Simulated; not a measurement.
## Molecular dynamics of LiMgAlH6

input.yaml

```yaml
accuracy: low
crystal:
  lattice:
    - [8.080503, 0.0, 0.0]
    - [-4.040252, 6.997921, 0.0]
    - [0.0, 0.0, 4.417498]
  atoms:
    - { symbol: Li, position: [0.26119141, 0.26424804, 0.50938888] }
    - { symbol: Li, position: [-0.05485437, 0.68768175, 0.49653955] }
    - { symbol: Li, position: [0.70178141, -0.02543686, 0.54513239] }
    - { symbol: Mg, position: [0.60668723, 0.59659395, 0.0280851] }
    - { symbol: Mg, position: [-0.02637728, 0.34929881, -0.01740052] }
    - { symbol: Mg, position: [0.34292003, 0.01683502, 0.00258293] }
    - { symbol: Al, position: [-0.03254707, -0.02467507, 0.00098366] }
    - { symbol: Al, position: [0.29328593, 0.64774097, 0.50760607] }
    - { symbol: Al, position: [0.64313771, 0.3202471, 0.52529896] }
    - { symbol: H, position: [0.15914992, 0.08267758, 0.79457516] }
    - { symbol: H, position: [0.81541456, 0.75961215, 0.75213317] }
    - { symbol: H, position: [0.86380727, 0.09423154, 0.84705957] }
    - { symbol: H, position: [0.09549568, 0.87882216, 0.18317983] }
    - { symbol: H, position: [0.77371384, 0.83813978, 0.24195914] }
    - { symbol: H, position: [0.07070599, 0.20445753, 0.24791482] }
    - { symbol: H, position: [0.86175196, 0.47143185, 0.7171365] }
    - { symbol: H, position: [0.53059475, 0.07335658, 0.73700646] }
    - { symbol: H, position: [0.50503372, 0.34942138, 0.7970078] }
    - { symbol: H, position: [0.39455295, 0.52818781, 0.21739489] }
    - { symbol: H, position: [0.09738334, 0.53116534, 0.28004286] }
    - { symbol: H, position: [0.42334653, 0.84065495, 0.2302673] }
    - { symbol: H, position: [0.49849392, 0.72921504, 0.74649125] }
    - { symbol: H, position: [0.16918825, 0.43412138, 0.71535889] }
    - { symbol: H, position: [0.21023519, 0.77831534, 0.69680277] }
    - { symbol: H, position: [0.7688884, 0.25122875, 0.3119601] }
    - { symbol: H, position: [0.42463892, 0.19009073, 0.34901955] }
    - { symbol: H, position: [0.70550618, 0.50928611, 0.29143084] }
basis:
  ecutwfc: 420.0
kpoints:
  mp_grid: { grid: [1, 1, 2] }
hamiltonian:
  xc: pbe
scf:
  occupations: { method: fermi_dirac, width: 0.05 }
  lower_state_search: "off"
md:
  timestep: 0.5
  n_steps: 400
  ensemble: nvt_nose_hoover
  temperature: 1120.0
  initial_velocities: maxwell_boltzmann
  seed: 780353
  nose_hoover: { tau: 100.0, chain_length: 5 }
```

Run as:

```bash
$ dft run input.yaml --threads 1 --pin off --max-ram 3072MiB --backend cpu --events-out ev --progress --plain --runs-dir out
```

It goes on from the last frame of an earlier run, with new velocities.

Output, in part (step lines):

```
md step     0: t =     0.00 fs  T =  1120.0 K  F+E_penalty+E_count = -8286.46955863 eV  E_kin = 3.764051 eV  conserved = -8282.70550746 eV  (7 SCF iters)
md step     1: t =     0.50 fs  T =  1122.0 K  F+E_penalty+E_count = -8286.47646447 eV  E_kin = 3.770832 eV  conserved = -8282.70563282 eV  (6 SCF iters)
md step     2: t =     1.00 fs  T =  1112.2 K  F+E_penalty+E_count = -8286.44354363 eV  E_kin = 3.737941 eV  conserved = -8282.70560231 eV  (6 SCF iters)
md step     3: t =     1.50 fs  T =  1090.8 K  F+E_penalty+E_count = -8286.37127747 eV  E_kin = 3.665875 eV  conserved = -8282.70540359 eV  (6 SCF iters)
md step     4: t =     2.00 fs  T =  1058.6 K  F+E_penalty+E_count = -8286.26280880 eV  E_kin = 3.557776 eV  conserved = -8282.70504050 eV  (6 SCF iters)
md step     5: t =     2.50 fs  T =  1017.4 K  F+E_penalty+E_count = -8286.12389680 eV  E_kin = 3.419387 eV  conserved = -8282.70453344 eV  (4 SCF iters)
md step     6: t =     3.00 fs  T =   969.6 K  F+E_penalty+E_count = -8285.96261794 eV  E_kin = 3.258755 eV  conserved = -8282.70391610 eV  (3 SCF iters)
md step     7: t =     3.50 fs  T =   918.1 K  F+E_penalty+E_count = -8285.78878813 eV  E_kin = 3.085649 eV  conserved = -8282.70324276 eV  (3 SCF iters)
[... lines left out ...]
md step   400: t =   200.00 fs  T =   963.4 K  F+E_penalty+E_count = -8284.26032354 eV  E_kin = 3.237704 eV  conserved = -8282.70198849 eV  (6 SCF iters)
```

The steps, from the saved trajectory:

| time (fs) | T (K) | potential energy less start (eV) | conserved less start (meV/atom) |
| --- | --- | --- | --- |
| 0.0 | 1120 | 0.000 | 0.00 |
| 6.5 | 685 | 1.468 | 0.14 |
| 13.0 | 746 | 1.267 | 0.09 |
| 19.5 | 747 | 1.282 | 0.09 |
| 26.0 | 834 | 1.009 | 0.05 |
| 32.5 | 882 | 0.880 | 0.03 |
| 39.0 | 758 | 1.333 | 0.11 |
| 45.5 | 866 | 1.019 | 0.09 |
| 52.0 | 789 | 1.328 | 0.11 |
| 58.5 | 861 | 1.148 | 0.10 |
| 65.0 | 763 | 1.544 | 0.16 |
| 71.5 | 931 | 1.053 | 0.08 |
| 78.0 | 955 | 1.056 | 0.06 |
| 84.5 | 840 | 1.530 | 0.10 |
| 91.0 | 899 | 1.416 | 0.11 |
| 97.5 | 882 | 1.568 | 0.16 |
| 104.0 | 877 | 1.675 | 0.15 |
| 110.5 | 1002 | 1.347 | 0.09 |
| 117.0 | 830 | 2.011 | 0.17 |
| 123.5 | 1009 | 1.487 | 0.10 |
| 130.0 | 1106 | 1.243 | 0.10 |
| 136.5 | 1020 | 1.610 | 0.14 |
| 143.0 | 980 | 1.798 | 0.09 |
| 149.5 | 1129 | 1.354 | 0.02 |
| 156.0 | 841 | 2.373 | 0.25 |
| 162.5 | 1181 | 1.275 | 0.11 |
| 169.0 | 877 | 2.339 | 0.24 |
| 175.5 | 1101 | 1.622 | 0.11 |
| 182.0 | 955 | 2.145 | 0.14 |
| 188.5 | 1061 | 1.823 | 0.19 |
| 195.0 | 959 | 2.203 | 0.20 |

All steps were run. The conserved energy stayed within 0.26 meV per atom of its start (net change 0.13 meV per atom), so the integration is sound. The mean temperature of the second half is 11 % below the set value. A run of 0.2 ps of so small a system gives no equilibrium averages. Limits of this set-up: coarse k mesh, low accuracy level.

Mean squared displacements from the first frame to the last, about the centre of mass: Li 0.23 Å², Mg 0.06 Å², Al 0.03 Å², H 0.14 Å².

Last frame:

```xyz
27
Lattice="8.0805 0.0000 0.0000 -4.0403 6.9979 0.0000 0.0000 0.0000 4.4175" Properties=species:S:1:pos:R:3
Li 1.192 2.030 2.737
Li -3.241 5.310 2.318
Li 5.623 -0.208 2.095
Mg 2.763 4.194 0.131
Mg -1.492 2.558 -0.017
Mg 2.552 -0.090 -0.004
Al -0.268 -0.176 -0.126
Al -0.379 4.595 2.105
Al 3.912 2.102 2.447
H 1.090 0.350 3.252
H 4.104 5.282 3.520
H 6.856 0.840 3.420
H -3.169 6.345 1.018
H 2.604 5.915 0.948
H -0.298 1.223 1.153
H 5.106 3.370 3.265
H 4.343 0.429 3.582
H 2.488 2.367 3.233
H 1.318 3.591 1.591
H -1.541 4.010 1.137
H -0.054 5.931 1.022
H 0.800 5.290 3.066
H -0.370 2.933 3.065
H -1.578 5.405 3.069
H 5.263 1.614 1.561
H 2.730 1.030 1.567
H 3.539 3.364 1.499
```

Run time: 9.4 min on 1 thread of Arm Neoverse V1 (shared host), peak memory 0.45 GiB.
